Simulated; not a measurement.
The system is TaTiCN.

```
Ta Ti N C
1.0
     1.54659    0.89292    5.08477
    -1.54659    0.89292    5.08477
     0.00000   -1.78584    5.08477
Ta Ti N C
1 1 1 1
Cartesian
  0.0000 0.0000 11.3941
  0.0000 0.0000 3.8806
  0.0000 0.0000 7.6380
  0.0000 0.0000 15.2231
```

The cell comes from a database or a generator and needn't be the stable form of this composition.

| Property | Result |
| --- | --- |
| Program | unnamed code |
| Task | single point |
| Functional | PBE |
| Potentials or basis | built-in PAW |
| Cutoff | 420 eV (not typed: the program's choice for these potentials) |
| k mesh | 10 × 10 × 10 |
| Occupations | fermi-dirac, width 0.05 eV |
| Spin | no spin polarisation |

On this cell: pressure -0.8 GPa; largest force 0.072 eV/Å; band gap on the k mesh none (metal or under the smearing width).

The same run follows on a disturbed copy (atoms moved at random, drawn with an rms of 0.05 Å):

```
Ta Ti N C
1.0
     1.54659    0.89292    5.08477
    -1.54659    0.89292    5.08477
     0.00000   -1.78584    5.08477
Ta Ti N C
1 1 1 1
Direct
  0.75435 0.75803 0.73601
  0.25064 0.27332 0.24093
  0.50392 0.50653 0.48898
  0.00794 0.99289 0.98998
```

Task: What changes?

Result: The energy (extrapolated to zero smearing) moves by +11.0 meV/atom; pressure -0.7 GPa; largest force 0.962 eV/Å; band gap on the k mesh none (metal or under the smearing width).

Forces in eV/Å, atoms in the order of the input:
```
Ta   0.245 -0.150 -0.918
Ti   0.469 -0.169 -0.053
N   -0.027  0.029  0.423
C   -0.687  0.291  0.548
```

Stress tensor (GPa, compression positive):
```
-0.55 -0.16 -0.67
-0.16 -0.66  0.17
-0.67  0.17 -1.01
```

Time and hardware: of two timed runs behind this (PBE single point; inputs of 4 atoms), the shorter needed 6.9 s of wall time and the longer 15 s, on 2 threads of Intel Xeon at 2.7 GHz. Launch command: `dft run input.yaml --threads 2 --pin off --max-ram 5120MiB --backend cpu --events-out ev --progress --plain --runs-dir out`. The hosts were shared, and the program was a development build.
